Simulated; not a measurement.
# Si7Ge: a Ge vacancy

Aim: put a Ge vacancy into a supercell of Si7Ge (P-43m host), relax it, and see where its spin, its levels and any extra charge sit.

Computed with an electronic-structure code (DFT PBE, scalar-relativistic, plane waves, PAW, unless a step's input says otherwise).

## 1. The system as given

The structure is cubic, space group P-43m (No. 215). Conventional cell: a = 5.465 Å, b = 5.465 Å, c = 5.465 Å, α = 90.00°, β = 90.00°, γ = 90.00°. Si (site symmetry 3m) has 3 Si at 2.36 Å and 1 Ge at 2.39 Å in its first shell of neighbours. Around Si (site symmetry -42m) lie 4 Si at 2.36 Å. Ge (site symmetry -43m) has 4 Si at 2.39 Å in its first shell of neighbours.

Coordinates:

```cif
data_structure
_symmetry_space_group_name_H-M 'P 1'
_symmetry_Int_Tables_number 1
_cell_length_a 10.9308
_cell_length_b 10.9308
_cell_length_c 10.9308
_cell_angle_alpha 90.000
_cell_angle_beta 90.000
_cell_angle_gamma 90.000
_cell_volume 1306.03
loop_
_atom_site_label
_atom_site_type_symbol
_atom_site_fract_x
_atom_site_fract_y
_atom_site_fract_z
_atom_site_occupancy
Si1 Si 0.12631 0.12631 0.12631 1
Si2 Si 0.12631 0.12631 0.62631 1
Si3 Si 0.12631 0.62631 0.12631 1
Si4 Si 0.12631 0.62631 0.62631 1
Si5 Si 0.62631 0.12631 0.12631 1
Si6 Si 0.62631 0.12631 0.62631 1
Si7 Si 0.62631 0.62631 0.12631 1
Si8 Si 0.62631 0.62631 0.62631 1
Si9 Si 0.00000 0.25000 0.25000 1
Si10 Si 0.00000 0.25000 0.75000 1
Si11 Si 0.00000 0.75000 0.25000 1
Si12 Si 0.00000 0.75000 0.75000 1
Si13 Si 0.50000 0.25000 0.25000 1
Si14 Si 0.50000 0.25000 0.75000 1
Si15 Si 0.50000 0.75000 0.25000 1
Si16 Si 0.50000 0.75000 0.75000 1
Si17 Si 0.25000 0.25000 0.00000 1
Si18 Si 0.25000 0.25000 0.50000 1
Si19 Si 0.25000 0.75000 0.00000 1
Si20 Si 0.25000 0.75000 0.50000 1
Si21 Si 0.75000 0.25000 0.00000 1
Si22 Si 0.75000 0.25000 0.50000 1
Si23 Si 0.75000 0.75000 0.00000 1
Si24 Si 0.75000 0.75000 0.50000 1
Si25 Si 0.25000 0.00000 0.25000 1
Si26 Si 0.25000 0.00000 0.75000 1
Si27 Si 0.25000 0.50000 0.25000 1
Si28 Si 0.25000 0.50000 0.75000 1
Si29 Si 0.75000 0.00000 0.25000 1
Si30 Si 0.75000 0.00000 0.75000 1
Si31 Si 0.75000 0.50000 0.25000 1
Si32 Si 0.75000 0.50000 0.75000 1
Si33 Si 0.37369 0.12631 0.37369 1
Si34 Si 0.37369 0.12631 0.87369 1
Si35 Si 0.37369 0.62631 0.37369 1
Si36 Si 0.37369 0.62631 0.87369 1
Si37 Si 0.87369 0.12631 0.37369 1
Si38 Si 0.87369 0.12631 0.87369 1
Si39 Si 0.87369 0.62631 0.37369 1
Si40 Si 0.87369 0.62631 0.87369 1
Si41 Si 0.37369 0.37369 0.12631 1
Si42 Si 0.37369 0.37369 0.62631 1
Si43 Si 0.37369 0.87369 0.12631 1
Si44 Si 0.37369 0.87369 0.62631 1
Si45 Si 0.87369 0.37369 0.12631 1
Si46 Si 0.87369 0.37369 0.62631 1
Si47 Si 0.87369 0.87369 0.12631 1
Si48 Si 0.87369 0.87369 0.62631 1
Si49 Si 0.12631 0.37369 0.37369 1
Si50 Si 0.12631 0.37369 0.87369 1
Si51 Si 0.12631 0.87369 0.37369 1
Si52 Si 0.12631 0.87369 0.87369 1
Si53 Si 0.62631 0.37369 0.37369 1
Si54 Si 0.62631 0.37369 0.87369 1
Si55 Si 0.62631 0.87369 0.37369 1
Si56 Si 0.62631 0.87369 0.87369 1
Ge1 Ge 0.00000 0.00000 0.00000 1
Ge2 Ge 0.00000 0.00000 0.50000 1
Ge3 Ge 0.00000 0.50000 0.00000 1
Ge4 Ge 0.00000 0.50000 0.50000 1
Ge5 Ge 0.50000 0.00000 0.00000 1
Ge6 Ge 0.50000 0.00000 0.50000 1
Ge7 Ge 0.50000 0.50000 0.00000 1
Ge8 Ge 0.50000 0.50000 0.50000 1
```

The runs take a perfect supercell of 64 atoms; the defect goes to fractional position (0.000, 0.000, 0.000).

## 2. The perfect supercell

The input, input.yaml:

```yaml
crystal:
  lattice:
    - [10.93079, 0.0, 0.0]
    - [0.0, 10.93079, 0.0]
    - [0.0, 0.0, 10.93079]
  atoms:
    - { symbol: Si, position: [0.126308, 0.126308, 0.126308] }
    - { symbol: Si, position: [0.126308, 0.126308, 0.626308] }
    - { symbol: Si, position: [0.126308, 0.626308, 0.126308] }
    - { symbol: Si, position: [0.126308, 0.626308, 0.626308] }
    - { symbol: Si, position: [0.626308, 0.126308, 0.126308] }
    - { symbol: Si, position: [0.626308, 0.126308, 0.626308] }
    - { symbol: Si, position: [0.626308, 0.626308, 0.126308] }
    - { symbol: Si, position: [0.626308, 0.626308, 0.626308] }
    - { symbol: Si, position: [0.0, 0.25, 0.25] }
    - { symbol: Si, position: [0.0, 0.25, 0.75] }
    - { symbol: Si, position: [0.0, 0.75, 0.25] }
    - { symbol: Si, position: [0.0, 0.75, 0.75] }
    - { symbol: Si, position: [0.5, 0.25, 0.25] }
    - { symbol: Si, position: [0.5, 0.25, 0.75] }
    - { symbol: Si, position: [0.5, 0.75, 0.25] }
    - { symbol: Si, position: [0.5, 0.75, 0.75] }
    - { symbol: Si, position: [0.25, 0.25, 0.0] }
    - { symbol: Si, position: [0.25, 0.25, 0.5] }
    - { symbol: Si, position: [0.25, 0.75, 0.0] }
    - { symbol: Si, position: [0.25, 0.75, 0.5] }
    - { symbol: Si, position: [0.75, 0.25, 0.0] }
    - { symbol: Si, position: [0.75, 0.25, 0.5] }
    - { symbol: Si, position: [0.75, 0.75, 0.0] }
    - { symbol: Si, position: [0.75, 0.75, 0.5] }
    - { symbol: Si, position: [0.25, 0.0, 0.25] }
    - { symbol: Si, position: [0.25, 0.0, 0.75] }
    - { symbol: Si, position: [0.25, 0.5, 0.25] }
    - { symbol: Si, position: [0.25, 0.5, 0.75] }
    - { symbol: Si, position: [0.75, 0.0, 0.25] }
    - { symbol: Si, position: [0.75, 0.0, 0.75] }
    - { symbol: Si, position: [0.75, 0.5, 0.25] }
    - { symbol: Si, position: [0.75, 0.5, 0.75] }
    - { symbol: Si, position: [0.373692, 0.126308, 0.373692] }
    - { symbol: Si, position: [0.373692, 0.126308, 0.873692] }
    - { symbol: Si, position: [0.373692, 0.626308, 0.373692] }
    - { symbol: Si, position: [0.373692, 0.626308, 0.873692] }
    - { symbol: Si, position: [0.873692, 0.126308, 0.373692] }
    - { symbol: Si, position: [0.873692, 0.126308, 0.873692] }
    - { symbol: Si, position: [0.873692, 0.626308, 0.373692] }
    - { symbol: Si, position: [0.873692, 0.626308, 0.873692] }
    - { symbol: Si, position: [0.373692, 0.373692, 0.126308] }
    - { symbol: Si, position: [0.373692, 0.373692, 0.626308] }
    - { symbol: Si, position: [0.373692, 0.873692, 0.126308] }
    - { symbol: Si, position: [0.373692, 0.873692, 0.626308] }
    - { symbol: Si, position: [0.873692, 0.373692, 0.126308] }
    - { symbol: Si, position: [0.873692, 0.373692, 0.626308] }
    - { symbol: Si, position: [0.873692, 0.873692, 0.126308] }
    - { symbol: Si, position: [0.873692, 0.873692, 0.626308] }
    - { symbol: Si, position: [0.126308, 0.373692, 0.373692] }
    - { symbol: Si, position: [0.126308, 0.373692, 0.873692] }
    - { symbol: Si, position: [0.126308, 0.873692, 0.373692] }
    - { symbol: Si, position: [0.126308, 0.873692, 0.873692] }
    - { symbol: Si, position: [0.626308, 0.373692, 0.373692] }
    - { symbol: Si, position: [0.626308, 0.373692, 0.873692] }
    - { symbol: Si, position: [0.626308, 0.873692, 0.373692] }
    - { symbol: Si, position: [0.626308, 0.873692, 0.873692] }
    - { symbol: Ge, position: [0.0, 0.0, 0.0] }
    - { symbol: Ge, position: [0.0, 0.0, 0.5] }
    - { symbol: Ge, position: [0.0, 0.5, 0.0] }
    - { symbol: Ge, position: [0.0, 0.5, 0.5] }
    - { symbol: Ge, position: [0.5, 0.0, 0.0] }
    - { symbol: Ge, position: [0.5, 0.0, 0.5] }
    - { symbol: Ge, position: [0.5, 0.5, 0.0] }
    - { symbol: Ge, position: [0.5, 0.5, 0.5] }
basis:
  ecutwfc: 420
  fft_grid_basis: typed
kpoints:
  mp_grid: { grid: [1, 1, 1] }
hamiltonian:
  xc: pbe
  pseudopotentials: { kind: paw }
scf:
  occupations: { method: gaussian, width: 0.05 }
output:
  forces: true
  stress: false
  eigenvalues: true
  bader: false
  write_density: true
  volumetric_format: npy
```

On the command line:

```console
> dft run input.yaml --threads 8 --pin off --max-ram 16384MiB --backend cpu --events-out ev --progress --plain --runs-dir out
```

Standard output, shortened:

```text
Warning: RAYON_NUM_THREADS=8 ignored (pool sized by the plan → 8); use --threads N
[...]
Pseudopotentials: kind: paw
Pseudopotential: Si, paw, valence charge 4, recommended cutoff 420 eV (normal), Si.paw
Pseudopotential: Ge, paw, valence charge 14, recommended cutoff 420 eV (normal), Ge.paw
Functional definition: PBE
[...]
Crystal: 64 atoms, lattice volume = 1306.035 Å³
Basis set: ecut = 420 eV, 25533 PW (Γ), exchange–correlation on 150×150×150 points (8 copies of the dense FFT grid, shifted against one another)
Bands: 232, of which v1, the nominal top of the filled ones, is band 168 counted from 1 (167 counted from 0)
Symmetry: 192 space group operations
[...]
SCF iter   8: F=-69957.645188 eV  HF=-69957.645188 eV  |F-HF|=1.19e-8  |Δ(HF+E_count)|=   4.06e-7  Δρ=1.00e-6  dr2=1.02e-8  ethr=2.98e-11  ⟨swp⟩=8.0  Hψ=909  notcnv=0
[...]
SCF converged after 8 iterations
Free energy (F): -69957.645188 eV
[...]
E sigma→0 (E₀):  -69957.645188 eV
Entropy (-TS):   -0.000000 eV (-0.000 meV/atom)
Fermi energy:    6.759954 eV
[...]
--- Forces (eV/Å), atoms counted from 1 ---
  atom   1  Si     0.03369747     0.03369747     0.03369747
  atom   2  Si     0.03369747     0.03369747     0.03369747
  atom   3  Si     0.03369747     0.03369747     0.03369747
  atom   4  Si     0.03369747     0.03369747     0.03369747
  atom   5  Si     0.03369747     0.03369747     0.03369747
  atom   6  Si     0.03369747     0.03369747     0.03369747
  atom   7  Si     0.03369747     0.03369747     0.03369747
  atom   8  Si     0.03369747     0.03369747     0.03369747
[...]
--- Band table (eV) ---
[...]
```

Run time: 5.7 s. Hardware: 8 threads of Arm Neoverse V1, shared host; peak memory 1.2 GiB.

## 3. Relaxing the defect cell

Atoms within 3.2 Å of the site are nudged at random by about 0.03 Å, and the nearest get small starting moments, so that symmetry and spin can break.

Changes to input.yaml since step 2:

```diff
@@ -6,3 +6,3 @@
   atoms:
-    - { symbol: Si, position: [0.126308, 0.126308, 0.126308] }
+    - { symbol: Si, position: [0.1263086258, 0.1261219213, 0.1295967378], spin: 0.5 }
     - { symbol: Si, position: [0.126308, 0.126308, 0.626308] }
@@ -43,3 +43,3 @@
     - { symbol: Si, position: [0.873692, 0.126308, 0.373692] }
-    - { symbol: Si, position: [0.873692, 0.126308, 0.873692] }
+    - { symbol: Si, position: [0.8717080418, 0.1249637138, 0.8732676391], spin: 0.5 }
     - { symbol: Si, position: [0.873692, 0.626308, 0.373692] }
@@ -52,3 +52,3 @@
     - { symbol: Si, position: [0.873692, 0.373692, 0.626308] }
-    - { symbol: Si, position: [0.873692, 0.873692, 0.126308] }
+    - { symbol: Si, position: [0.8711313338, 0.8715162167, 0.1256608452], spin: 0.5 }
     - { symbol: Si, position: [0.873692, 0.873692, 0.626308] }
@@ -57,3 +57,3 @@
     - { symbol: Si, position: [0.126308, 0.873692, 0.373692] }
-    - { symbol: Si, position: [0.126308, 0.873692, 0.873692] }
+    - { symbol: Si, position: [0.125827161, 0.8728347208, 0.8751134373], spin: 0.5 }
     - { symbol: Si, position: [0.626308, 0.373692, 0.373692] }
@@ -62,3 +62,2 @@
     - { symbol: Si, position: [0.626308, 0.873692, 0.873692] }
-    - { symbol: Ge, position: [0.0, 0.0, 0.0] }
     - { symbol: Ge, position: [0.0, 0.0, 0.5] }
@@ -70,2 +69,4 @@
     - { symbol: Ge, position: [0.5, 0.5, 0.5] }
+magnetization:
+  spin_polarized: true
 basis:
@@ -83,5 +84,10 @@
   stress: false
-  eigenvalues: true
+  eigenvalues: false
   bader: false
-  write_density: true
+  write_density: false
   volumetric_format: npy
+  populations: true
+relax:
+  adjacent_minimum: "off"
+  max_steps: 30
+  f_tol: 0.05
```

On the command line:

```console
> dft run input.yaml --threads 8 --pin off --max-ram 16384MiB --backend cpu --events-out ev --progress --plain --runs-dir out
```

Standard output:

```text
settings of this run that can trade accuracy for cost: output.eigenvalues: false. Do not mix this run's numbers with those of runs without the same settings; the input reference describes each key
Warning: RAYON_NUM_THREADS=8 ignored (pool sized by the plan → 8); use --threads N
Engine: dft, aarch64-unknown-linux-gnu
Pseudopotentials: kind: paw
Pseudopotential: Si, paw, valence charge 4, recommended cutoff 420 eV (normal), Si.paw
Pseudopotential: Ge, paw, valence charge 14, recommended cutoff 420 eV (normal), Ge.paw
Functional definition: PBE
  parameter kappa = 0.804
  parameter beta = 0.06672455060314922
  exchange = pbe_x(kappa = kappa, mu = beta*pi^2/3)
  correlation = pbe_c(beta = beta)
Crystal: 63 atoms, lattice volume = 1306.035 Å³
Basis set: ecut = 420 eV, 25533 PW (Γ), exchange–correlation on 150×150×150 points (8 copies of the dense FFT grid, shifted against one another)
Bands: 225, of which v1, the nominal top of the filled ones, is band 161 counted from 1 (160 counted from 0)
Symmetry: 1 space group operations
Space group: P1 (ITA 1), of the structure as read, at distance tolerance 1.1e-4 Å
Magnetic group: BNS 1.1 (UNI 1), of the structure as read, at distance tolerance 1.1e-4 Å
k-points: 1
Non-local potential: Si, projectors of the file, l = 0: 2, l = 1: 2, l = 2: 2
Non-local potential: Ge, projectors of the file, l = 0: 2, l = 1: 2, l = 2: 3, l = 3: 1
PAW form: soft (Blöchl's): semilocal exchange-correlation on the pseudo side does not see the compensation charge
PAW one-centre angular grid: Si, 110 points (default); XC on 64 Gauss nodes
PAW one-centre angular grid: Ge, 590 points (default); XC on 64 Gauss nodes
Initial density: superposition of atomic densities (chi_scale 0.1, normalization cell)
Starting moments: Σ|m| = 2 μB on 4 of 63 sites
Initial wavefunctions: pseudopotential atomic-orbital guess
Functional: x = pbe(κ = 0.804, μ = 0.2195149727645171), c = pbe(β = 0.06672455060314922)
SCF iter   1: F=—  HF=-65665.467598 eV  |F-HF|=—  |Δ(HF+E_count)|=         —  Δρ=2.29e-2 (↑2.29e-2 ↓2.28e-2)  dr2=2.82e1  dr2_m=6.47e-2  M=0.104 μB ∫|m|=0.653 μB  β_m=0.30  ethr=3.10e-3  ⟨swp⟩=7.0  Hψ=2152  notcnv=0  defer=36
preconditioner: auto → Resta (q_TF=auto, 2.160 Å⁻¹)  ε∞=5.1  [insulator: Δε(μ)=0.120 eV  Ē_g=8.025 eV  σ=0.050 eV  W_gap=0.91  n_scr=250 (ndim 8)  ℏωp=16.3 eV  f_vac=0.000  D(μ)=9.80/eV (n_scr^D=32)  ε∞_Penn≈5.1]
spin=Collinear: Resta preconditioning applied to the charge; magnetization (m = ρ↑ − ρ↓) channel mixes plain (no charge-response kernel on spin).
SCF iter   2: F=—  HF=-65662.874122 eV  |F-HF|=—  |Δ(HF+E_count)|=    2.59e0  Δρ=1.72e-2 (↑1.72e-2 ↓1.72e-2)  dr2=1.47e1  dr2_m=2.57e-2  M=1.830 μB ∫|m|=1.880 μB  β_m=0.30  ethr=3.10e-3  ⟨swp⟩=2.0  Hψ=524  notcnv=0  defer=42
preconditioner: auto → Kerker (q_TF=auto, 2.160 Å⁻¹)  [metal: Δε(μ)=0.019 eV  Ē_g=7.982 eV  σ=0.050 eV  W_gap=0.21  n_scr=250 (ndim 8)  ℏωp=16.3 eV  f_vac=0.000  D(μ)=41.46/eV (n_scr^D=304)]
spin=Collinear: Kerker preconditioning applied to the charge; magnetization (m = ρ↑ − ρ↓) channel mixes plain (no charge-response kernel on spin).
SCF iter   3: F=—  HF=-65660.539777 eV  |F-HF|=—  |Δ(HF+E_count)|=    2.33e0  Δρ=8.26e-3 (↑8.26e-3 ↓7.95e-3)  dr2=4.83e0  dr2_m=1.85e-2  M=1.999 μB ∫|m|=2.054 μB  β_m=0.30  ethr=3.10e-3  ⟨swp⟩=2.0  Hψ=407  notcnv=0  defer=42
SCF iter   4: F=—  HF=-65659.891098 eV  |F-HF|=—  |Δ(HF+E_count)|=   6.49e-1  Δρ=2.26e-3 (↑2.26e-3 ↓1.96e-3)  dr2=1.24e0  dr2_m=9.27e-3  M=1.930 μB ∫|m|=1.990 μB  β_m=0.30  ethr=1.50e-3  ⟨swp⟩=2.0  Hψ=445  notcnv=0  defer=88
SCF iter   5: F=—  HF=-65659.931236 eV  |F-HF|=—  |Δ(HF+E_count)|=   4.01e-2  Δρ=2.50e-3 (↑2.50e-3 ↓1.52e-3)  dr2=3.79e-1  dr2_m=1.15e-2  M=0.873 μB ∫|m|=1.081 μB  β_m=0.30  ethr=3.85e-4  ⟨swp⟩=3.0  Hψ=426  notcnv=0  defer=106
SCF iter   6: F=—  HF=-65659.970866 eV  |F-HF|=—  |Δ(HF+E_count)|=   3.96e-2  Δρ=1.35e-3 (↑1.35e-3 ↓8.41e-4)  dr2=3.47e-1  dr2_m=4.85e-3  M=1.837 μB ∫|m|=1.891 μB  β_m=0.30  ethr=1.18e-4  ⟨swp⟩=2.5  Hψ=590  notcnv=0  defer=106
[... 152 lines left out ...]
    - { symbol: Si, position: [0.8758640283815842, 0.6260812487876838, 0.8686609769980412] }
    - { symbol: Si, position: [0.37119449029943297, 0.37111827548445986, 0.12875081445591033] }
    - { symbol: Si, position: [0.37381454834182964, 0.37388516605296834, 0.6262257766974456] }
    - { symbol: Si, position: [0.3718452950337698, 0.8728959098946419, 0.123609640611034] }
    - { symbol: Si, position: [0.3689261267543456, 0.8709453798438209, 0.6303094296022533] }
    - { symbol: Si, position: [0.8728983799080489, 0.3716671198849036, 0.12356042004708404] }
    - { symbol: Si, position: [0.8710556358616427, 0.3689377898376204, 0.6303607489905801] }
    - { symbol: Si, position: [0.8375766933020565, 0.8374398899543665, 0.1581772275683171] }
    - { symbol: Si, position: [0.8715509195201838, 0.8714069677357736, 0.6227615358545794] }
    - { symbol: Si, position: [0.12764698189406606, 0.37613706311275796, 0.3733541428710241] }
    - { symbol: Si, position: [0.1254031750627935, 0.37431031054020575, 0.8701596814356233] }
    - { symbol: Si, position: [0.1266984218568898, 0.8739568910806259, 0.37211961481989403] }
    - { symbol: Si, position: [0.10607672208853194, 0.89490873730066, 0.8792091681233898] }
    - { symbol: Si, position: [0.6271219989322435, 0.3736531196746184, 0.3710419265198138] }
    - { symbol: Si, position: [0.6296141492396993, 0.3709866075272323, 0.8734186257918733] }
    - { symbol: Si, position: [0.6234473257018591, 0.8741198615200266, 0.3739861535260802] }
    - { symbol: Si, position: [0.6261450345501706, 0.8758652225819055, 0.8688653142436085] }
    - { symbol: Ge, position: [-0.00025494209770940185, -4.789382235551651e-5, 0.49903653927954983] }
    - { symbol: Ge, position: [-3.0366774114238196e-5, 0.5002269485083497, -0.0009969669858735633] }
    - { symbol: Ge, position: [-0.00028354069382942174, 0.4986006436424015, 0.5066659993955533] }
    - { symbol: Ge, position: [0.5002728723520408, 0.0001857228646531089, -0.0009572565651704216] }
    - { symbol: Ge, position: [0.49842001116077483, -0.00017793323688448712, 0.5066671911192099] }
    - { symbol: Ge, position: [0.5002012992782523, 0.5001777996798671, 0.004185773173732809] }
    - { symbol: Ge, position: [0.5005013727385572, 0.5005053261362142, 0.49929663543662933] }
--- Löwdin populations: 63 sites ---
  site symbol       q [e]    m [muB]
     0     Si      3.9447     0.0000
     1     Si      3.9461    -0.0000
     2     Si      3.9484     0.0000
     3     Si      3.9507    -0.0000
     4     Si      3.9484    -0.0000
     5     Si      3.9504     0.0000
     6     Si      3.9439     0.0000
     7     Si      3.9493     0.0000
     8     Si      3.9454    -0.0000
     9     Si      3.9503    -0.0000
    10     Si      3.9466    -0.0000
    11     Si      3.9472     0.0000
    12     Si      3.9464    -0.0000
    13     Si      3.9394    -0.0000
    14     Si      3.9471     0.0000
    15     Si      3.9415     0.0000
    16     Si      3.9400    -0.0000
    17     Si      3.9459     0.0000
    18     Si      3.9444     0.0000
    19     Si      3.9505     0.0000
    20     Si      3.9446    -0.0000
    21     Si      3.9505    -0.0000
    22     Si      3.9421    -0.0000
    23     Si      3.9470    -0.0000
    24     Si      3.9452    -0.0000
    25     Si      3.9505     0.0000
    26     Si      3.9463     0.0000
    27     Si      3.9393     0.0000
    28     Si      3.9468    -0.0000
    29     Si      3.9471    -0.0000
    30     Si      3.9471    -0.0000
    31     Si      3.9416    -0.0000
    32     Si      3.9260    -0.0000
    33     Si      3.9436    -0.0000
    34     Si      3.9371    -0.0000
    35     Si      3.9505    -0.0000
    36     Si      3.9397    -0.0000
    37     Si      4.0079     0.0000
    38     Si      3.9270    -0.0000
    39     Si      3.9427    -0.0000
    40     Si      3.9469    -0.0000
    41     Si      3.9501    -0.0000
    42     Si      3.9491     0.0000
    43     Si      3.9503    -0.0000
    44     Si      3.9491    -0.0000
    45     Si      3.9502     0.0000
    46     Si      3.9619    -0.0000
    47     Si      3.9458    -0.0000
    48     Si      3.9261     0.0000
    49     Si      3.9437    -0.0000
    50     Si      3.9397     0.0000
    51     Si      4.0100    -0.0000
    52     Si      3.9370     0.0000
    53     Si      3.9501     0.0000
    54     Si      3.9271     0.0000
    55     Si      3.9428     0.0000
    56     Ge     14.0900     0.0000
    57     Ge     14.0894     0.0000
    58     Ge     14.0856     0.0000
    59     Ge     14.0893    -0.0000
    60     Ge     14.0855    -0.0000
    61     Ge     14.0725    -0.0000
    62     Ge     14.0803    -0.0000
  spilling = 0.007387 (of n_electrons = 322.000000)
settings of this run that can trade accuracy for cost: output.eigenvalues: false. Do not mix this run's numbers with those of runs without the same settings; the input reference describes each key
```

It took 1.7 min on 8 threads of Arm Neoverse V1, shared host; peak memory 2 GiB.

| step | energy from step 1 (eV) | largest force component (eV/Å) |
| --- | --- | --- |
| 1 | 0.000 | 0.412 |
| 2 | -0.140 | 0.192 |
| 3 | -0.198 | 0.136 |
| 4 | 0.002 | 0.563 |
| 5 | -0.224 | 0.117 |
| 6 | -0.250 | 0.132 |
| 7 | -0.296 | 0.164 |
| 8 | -0.353 | 0.146 |
| 9 | -0.373 | 0.165 |
| 10 | -0.388 | 0.080 |
| 11 | -0.393 | 0.031 |

(Part 1 of 3 ends here.)
